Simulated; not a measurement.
# As2O3 (Arsenolite): lattice vibrations and screening, part 3 of 4

This session takes As2O3 (Arsenolite) and sets out to find the equilibrium cell, relax to small forces and stress and get the zone-centre modes.

DFT PBEsol, scalar-relativistic, plane waves, PAW.

### Step 5. Tight relaxation for the response runs

The response runs start from a cell at rest, found with their own mesh and filling of the bands.

File input.yaml:

```yaml
crystal:
  lattice:
    - [0.0, 5.5299726793, 5.5299726793]
    - [5.5299726793, 0.0, 5.5299726793]
    - [5.5299726793, 5.5299726793, 0.0]
  atoms:
    - { symbol: As, position: [0.3961353736, 0.3961353736, 0.3961353736] }
    - { symbol: As, position: [0.4384061208, 0.8538646264, 0.8538646264] }
    - { symbol: As, position: [0.3961353736, 0.3961353736, 0.8115938792] }
    - { symbol: As, position: [0.8538646264, 0.4384061208, 0.8538646264] }
    - { symbol: As, position: [0.8115938792, 0.3961353736, 0.3961353736] }
    - { symbol: As, position: [0.8538646264, 0.8538646264, 0.8538646264] }
    - { symbol: As, position: [0.3961353736, 0.8115938792, 0.3961353736] }
    - { symbol: As, position: [0.8538646264, 0.8538646264, 0.4384061208] }
    - { symbol: O, position: [0.9267362851, 0.5732637149, 0.5732637149] }
    - { symbol: O, position: [0.3232637149, 0.6767362851, 0.3232637149] }
    - { symbol: O, position: [0.5732637149, 0.9267362851, 0.9267362851] }
    - { symbol: O, position: [0.6767362851, 0.3232637149, 0.6767362851] }
    - { symbol: O, position: [0.5732637149, 0.9267362851, 0.5732637149] }
    - { symbol: O, position: [0.3232637149, 0.3232637149, 0.6767362851] }
    - { symbol: O, position: [0.9267362851, 0.5732637149, 0.9267362851] }
    - { symbol: O, position: [0.6767362851, 0.6767362851, 0.3232637149] }
    - { symbol: O, position: [0.3232637149, 0.6767362851, 0.6767362851] }
    - { symbol: O, position: [0.5732637149, 0.5732637149, 0.9267362851] }
    - { symbol: O, position: [0.6767362851, 0.3232637149, 0.3232637149] }
    - { symbol: O, position: [0.9267362851, 0.9267362851, 0.5732637149] }
basis:
  ecutwfc: 420
kpoints:
  mp_grid: { grid: [4, 4, 4] }
hamiltonian:
  xc: pbesol
scf:
  occupations: { method: fixed }
output:
  forces: true
  stress: true
  eigenvalues: true
relax:
  adjacent_minimum: "off"
  f_tol: 0.001
  max_steps: 60
  cell: { stress_tol: 0.01 }
```

On the command line:

```
> dft run input.yaml --threads 8 --pin off --max-ram 22528MiB --backend cpu --events-out ev --progress --plain --runs-dir out
```

Standard output:

```text
Warning: RAYON_NUM_THREADS=8 ignored (pool sized by the plan → 8); use --threads N
Engine: dft, x86_64-unknown-linux-gnu
Pseudopotentials: kind: paw
Pseudopotential: As, paw, valence charge 15, recommended cutoff 420 eV (normal), As.paw
Pseudopotential: O, paw, valence charge 6, recommended cutoff 420 eV (normal), O.paw
Functional definition: PBEsol
  exchange = pbesol_x
  correlation = pbesol_c
Crystal: 20 atoms, lattice volume = 338.220 Å³
Basis set: ecut = 420 eV, 6615 PW (Γ), exchange–correlation on 108×108×108 points (8 copies of the dense FFT grid, shifted against one another)
Bands: 116, of which v1, the nominal top of the filled ones, is band 96 counted from 1 (95 counted from 0)
Symmetry: 48 space group operations
Space group: Fd-3m (ITA 227), of the structure as read, at distance tolerance 7.0e-5 Å
k-points: 8 of 64
Non-local potential: As, projectors of the file, l = 0: 2, l = 1: 2, l = 2: 3, l = 3: 1
Non-local potential: O, projectors of the file, l = 0: 2, l = 1: 2, l = 2: 1
PAW form: soft (Blöchl's): semilocal exchange-correlation on the pseudo side does not see the compensation charge
PAW frozen core: As, regenerated for the run's functional, and the local potential with it (the file was generated under x = pbe(κ = 0.804, μ = 0.2195149727645171), c = pbe(β = 0.06672455060314922))
PAW frozen core: O, regenerated for the run's functional, and the local potential with it (the file was generated under x = pbe(κ = 0.804, μ = 0.2195149727645171), c = pbe(β = 0.06672455060314922))
PAW one-centre angular grid: As, 590 points (default); XC on 64 Gauss nodes
PAW one-centre angular grid: O, 110 points (default); XC on 64 Gauss nodes
Initial density: superposition of atomic densities (neutral atoms: chi_scale 0, normalization atom), corrected by the library's trained network
Initial wavefunctions: pseudopotential atomic-orbital guess
Functional: x = pbesol(κ = 0.804, μ = 0.12345679012345678), c = pbesol(β = 0.046)
SCF iter   1: F=—  HF=-45228.023916 eV  |F-HF|=—  |Δ(HF+E_count)|=         —  Δρ=1.13e-2  dr2=3.40e-1  ethr=1.77e-3  ⟨swp⟩=5.0  Hψ=3048  notcnv=0  defer=144
preconditioner: auto → Resta (q_TF=auto, 2.483 Å⁻¹)  ε∞=3.8  [insulator: Δε(μ)=4.008 eV  Ē_g=12.874 eV  n_scr=88 (ndim 8)  ℏωp=21.4 eV  f_vac=0.222  ε∞_Penn≈3.8]
SCF iter   2: F=—  HF=-45227.938362 eV  |F-HF|=—  |Δ(HF+E_count)|=   8.56e-2  Δρ=2.35e-3  dr2=1.10e-2  ethr=1.77e-4  ⟨swp⟩=2.0  Hψ=1471  notcnv=0  defer=144
SCF iter   3: F=—  HF=-45227.939681 eV  |F-HF|=—  |Δ(HF+E_count)|=   1.32e-3  Δρ=1.06e-3  dr2=3.11e-3  ethr=5.72e-6  ⟨swp⟩=2.0  Hψ=1188  notcnv=0  defer=144
SCF iter   4: F=—  HF=-45227.942975 eV  |F-HF|=—  |Δ(HF+E_count)|=   3.29e-3  Δρ=2.84e-4  dr2=5.43e-4  ethr=1.62e-6  ⟨swp⟩=2.0  Hψ=1149  notcnv=0  defer=144
SCF iter   5: F=—  HF=-45227.943789 eV  |F-HF|=—  |Δ(HF+E_count)|=   8.14e-4  Δρ=1.06e-4  dr2=9.55e-5  ethr=2.83e-7  ⟨swp⟩=2.0  Hψ=1598  notcnv=0  defer=136
SCF iter   6: F=—  HF=-45227.943972 eV  |F-HF|=—  |Δ(HF+E_count)|=   1.84e-4  Δρ=2.86e-5  dr2=4.31e-6  ethr=4.97e-8  ⟨swp⟩=2.0  Hψ=1179  notcnv=0  defer=135
SCF iter   7: F=—  HF=-45227.943995 eV  |F-HF|=—  |Δ(HF+E_count)|=   2.25e-5  Δρ=6.92e-6  dr2=2.61e-7  ethr=2.25e-9  ⟨swp⟩=2.6  Hψ=1171  notcnv=0  defer=136
SCF iter   8: F=-45227.943996 eV  HF=-45227.943996 eV  |F-HF|=2.40e-8  |Δ(HF+E_count)|=   1.18e-6  Δρ=1.50e-6  dr2=1.01e-8  ethr=5.21e-11  ⟨swp⟩=10.9  Hψ=4334  notcnv=0
SCF 1 converged in 8 iterations: F = -45227.943996 eV  dr2 = 1.01e-8
relax step   1: F+E_penalty+E_count = -45227.94399604 eV  Δ(F+E_penalty+E_count) = +0.000e0 eV  max|allowed force component| = 4.134e-3 eV/Å  Δτ_max = 0.0000 Å  P = -0.029 GPa  Ω = 338.220 Å³  (8 SCF iters, dr2 threshold 1.00e-7 eV, accepted)
[... 11 lines left out ...]
relax step   2: F+E_penalty+E_count = -45227.94381279 eV  Δ(F+E_penalty+E_count) = +1.832e-4 eV  max|allowed force component| = 2.368e-3 eV/Å  Δτ_max = 0.0003 Å  P = -0.016 GPa  Ω = 338.287 Å³  energy of the carried Pulay correction = -1.930e-4 eV  (5 SCF iters, dr2 threshold 2.06e-9 eV, accepted)
[... 10 lines left out ...]
relax step   3: F+E_penalty+E_count = -45227.94377373 eV  Δ(F+E_penalty+E_count) = +3.906e-5 eV  max|allowed force component| = 8.247e-5 eV/Å  Δτ_max = 0.0002 Å  P = +0.001 GPa  Ω = 338.302 Å³  energy of the carried Pulay correction = -2.357e-4 eV  (6 SCF iters, dr2 threshold 6.48e-10 eV, accepted)
[... 9 lines left out ...]
relax step   4: F+E_penalty+E_count = -45227.94377373 eV  Δ(F+E_penalty+E_count) = -5.093e-11 eV  max|allowed force component| = 8.180e-5 eV/Å  Δτ_max = 0.0000 Å  P = +0.002 GPa  Ω = 338.302 Å³  stress off target by 2.12e-3 GPa  SCF on the basis re-selected at this cell (its energy is not comparable with the rows above)  (4 SCF iters)
basis re-selected at this cell: Δ(F+E_penalty+E_count) = -5.093e-11 eV, ΔP = +0.001 GPa vs the last step (what re-selecting the basis moved, of the pressure what is left beyond the Pulay correction that the steps carried, after the strain that the cell walked since its last selection, with what the two solves' SCF thresholds leave and, on support functions, any second-order correction that the steps lacked; it is no measure of the basis error at this ecutwfc). This SCF's stress stands 2.12e-3 GPa from its target on what of the cell is left free (relax.cell.stress_tol is 1.00e-2 GPa) and its largest allowed force component is 8.18e-5 eV/Å (relax.f_tol is 1.00e-3 eV/Å): within both
SCF converged after 4 iterations
Free energy (F): -45227.943774 eV
Harris-Foulkes:  -45227.943774 eV  (|F-HF|=1.46e-11)
Internal energy: -45227.943774 eV  (E = F + TS)
E sigma→0 (E₀):  -45227.943774 eV
Fermi energy:    3.957266 eV
--- Per-component energies (eV) ---
  E_band       = -2756.221769
  E_kinetic    = 2909.857740
  E_local      = -26292.753371  (includes V_loc(G=0)·N_el)
  E_nonlocal   = -4747.511072
  E_hartree    = 12855.808739
  E_xc         = -1493.145632
  E_vxc        = -1741.445604  (∫ρ·V_xc dr)
  E_paw        = -16182.090420  (= ΣΔE_a)
  E_vpaw       = 1403.983506  (= ΣTr[D̂ρ^β])
  E_aug_tail   = 0.029350  (compensation charges beyond the density's cutoff)
  E_ewald      = -12286.293991
  E_core_change = 8.154884  (= ΣΔE_core)
  E_smearing   = -0.000000  (= −TS)
  E_closure    = 0.000000  (closes the sum)
  Σ components = -45227.943774   (vs F -45227.943774, Δ=0.00e0)
--- Forces (eV/Å), atoms counted from 1 ---
  atom   1  As    -0.00008180    -0.00008180    -0.00008180
  atom   2  As     0.00008180    -0.00008180    -0.00008180
  atom   3  As     0.00008180     0.00008180    -0.00008180
  atom   4  As    -0.00008180     0.00008180    -0.00008180
  atom   5  As    -0.00008180     0.00008180     0.00008180
  atom   6  As     0.00008180     0.00008180     0.00008180
  atom   7  As     0.00008180    -0.00008180     0.00008180
  atom   8  As    -0.00008180    -0.00008180     0.00008180
  atom   9  O     -0.00002502     0.00000000     0.00000000
  atom  10  O     -0.00000000    -0.00002502    -0.00000000
  atom  11  O      0.00002502     0.00000000     0.00000000
  atom  12  O     -0.00000000     0.00002502    -0.00000000
  atom  13  O      0.00000000    -0.00002502     0.00000000
  atom  14  O     -0.00000000    -0.00000000    -0.00002502
  atom  15  O      0.00000000     0.00002502     0.00000000
  atom  16  O     -0.00000000    -0.00000000     0.00002502
  atom  17  O      0.00002502    -0.00000000    -0.00000000
  atom  18  O      0.00000000     0.00000000    -0.00002502
  atom  19  O     -0.00002502    -0.00000000    -0.00000000
  atom  20  O      0.00000000     0.00000000     0.00002502
  max |Σ_I F_I| component: 4.49e-18 eV/Å
--- Stress (GPa, compression-positive) ---
        0.002125      -0.000000      -0.000000
       -0.000000       0.002125       0.000000
       -0.000000      -0.000000       0.002125
  P = ⅓ Tr σ = 0.0021 GPa (0.021 kbar)
--- Band table (eV; the first three rows and the last of 8) ---
  k-point 0: bands = ["-30.9049", "-30.9049", "-30.9021", "-30.9021", "-30.8993", "-30.8993", "-30.8993", "-30.8987", "-30.8987", "-30.8987", "-30.8883", "-30.8883", "-30.8883", "-30.8868", "-30.8868", "-30.8868", "-30.7837", "-30.7837", "-30.7836", "-30.7836", "-30.7826", "-30.7826", "-30.7826", "-30.7823", "-30.7823", "-30.7823", "-30.7672", "-30.7672", "-30.7672", "-30.7671", "-30.7671", "-30.7671", "-30.7280", "-30.7267", "-30.7206", "-30.7206", "-30.7206", "-30.7202", "-30.7202", "-30.7202", "-15.6895", "-15.1945", "-14.0094", "-14.0094", "-14.0094", "-13.9806", "-13.9806", "-13.9806", "-13.2360", "-13.2360", "-12.9000", "-12.9000", "-5.9628", "-5.9628", "-5.9628", "-5.5145", "-5.5145", "-5.5145", "-2.1265", "-1.6013", "-1.6013", "-1.6013", "-1.5711", "-1.1122", "-1.1122", "-1.1122", "-0.4987", "0.4264", "0.4264", "0.4264", "0.4713", "0.4713", "0.4713", "0.8926", "1.8996", "1.8996", "1.8996", "2.4079", "2.4079", "2.4240", "2.4240", "2.5332", "2.5332", "2.5332", "2.8239", "2.8239", "2.8239", "3.6514", "3.6514", "3.6514", "3.7442", "3.7442", "3.7442", "3.8356", "3.8356", "3.8356", "8.0391", "8.0391", "8.3100", "8.3100", "8.3100", "9.3721", "9.3721", "10.0124", "10.1439", "10.4404", "10.4404", "10.4404", "11.7425", "11.8016", "11.8016", "11.8016", "12.2029", "12.2029", "12.2029", "12.2317"]
[... 3 lines left out ...]
--- Relaxed structure (3 steps of the walk, 3 accepted, 1 SCFs on fresh bases) ---
  F+E_penalty+E_count = -45227.94377373 eV   max|allowed force component| = 8.180e-5 eV/Å   (the final SCF, on the basis selected at the relaxed cell)
  cell:  # Å, volume = 338.3022 Å³
    - [2.058052610161734e-34, 5.530421958137003, 5.530421958137003]
    - [5.530421958137003, 1.5485154068721752e-34, 5.530421958137003]
    - [5.530421958137003, 5.530421958137003, 4.71321913042842e-34]
  atoms:
    - { symbol: As, position: [0.39615588309987937, 0.39615588309987937, 0.39615588309987937] }
    - { symbol: As, position: [0.43846764929963833, 0.8538441169001204, 0.8538441169001204] }
    - { symbol: As, position: [0.39615588309987937, 0.39615588309987937, 0.8115323507003621] }
    - { symbol: As, position: [0.8538441169001204, 0.43846764929963833, 0.8538441169001204] }
    - { symbol: As, position: [0.8115323507003621, 0.39615588309987937, 0.39615588309987926] }
    - { symbol: As, position: [0.8538441169001204, 0.8538441169001204, 0.8538441169001204] }
    - { symbol: As, position: [0.39615588309987937, 0.8115323507003621, 0.39615588309987926] }
    - { symbol: As, position: [0.8538441169001204, 0.8538441169001204, 0.43846764929963833] }
    - { symbol: O, position: [0.9266972391766892, 0.5733027608233108, 0.5733027608233108] }
    - { symbol: O, position: [0.3233027608233107, 0.6766972391766892, 0.3233027608233108] }
    - { symbol: O, position: [0.5733027608233109, 0.9266972391766891, 0.926697239176689] }
    - { symbol: O, position: [0.6766972391766892, 0.3233027608233108, 0.6766972391766892] }
    - { symbol: O, position: [0.5733027608233108, 0.9266972391766892, 0.5733027608233108] }
    - { symbol: O, position: [0.3233027608233107, 0.3233027608233107, 0.6766972391766892] }
    - { symbol: O, position: [0.9266972391766891, 0.5733027608233109, 0.926697239176689] }
    - { symbol: O, position: [0.6766972391766892, 0.6766972391766892, 0.3233027608233108] }
    - { symbol: O, position: [0.3233027608233108, 0.6766972391766892, 0.6766972391766892] }
    - { symbol: O, position: [0.5733027608233108, 0.5733027608233108, 0.9266972391766892] }
    - { symbol: O, position: [0.6766972391766892, 0.3233027608233107, 0.3233027608233108] }
    - { symbol: O, position: [0.9266972391766891, 0.9266972391766891, 0.5733027608233109] }
```

Run time: 25 s. Hardware: 8 threads of Intel Xeon at 2.50GHz (Skylake/Cascade Lake), shared host; peak memory 1.7 GiB.

Relaxation path:

```csv
step,energy from step 1 (eV/cell),largest force component (eV/Å),pressure (GPa),volume (Å³)
1,0.0000,0.0041,-0.03,338.22
2,0.0002,0.0024,-0.02,338.29
3,0.0002,0.0001,0.00,338.30
4,0.0002,0.0001,0.00,338.30
```

Step 1 is the start. Step 4 repeats the geometry before it on a plane-wave basis chosen anew for that cell, so its energy need not be comparable with the rows above.

|  | before | after | change |
| --- | --- | --- | --- |
| a (Å) | 7.821 | 7.821 | 0.0 % |
| b (Å) | 7.821 | 7.821 | 0.0 % |
| c (Å) | 7.821 | 7.821 | 0.0 % |
| volume (Å³/atom) | 16.91 | 16.92 | 0.0 % |
| shortest distance (Å) | 1.813 | 1.813 | 0.0 % |
| space group (0.01 Å) | Fd-3m | Fd-3m | same |

The run keeps the 48 symmetry operations of the start, so it could not have lowered the symmetry.

(Part 3 of 4 ends here.)
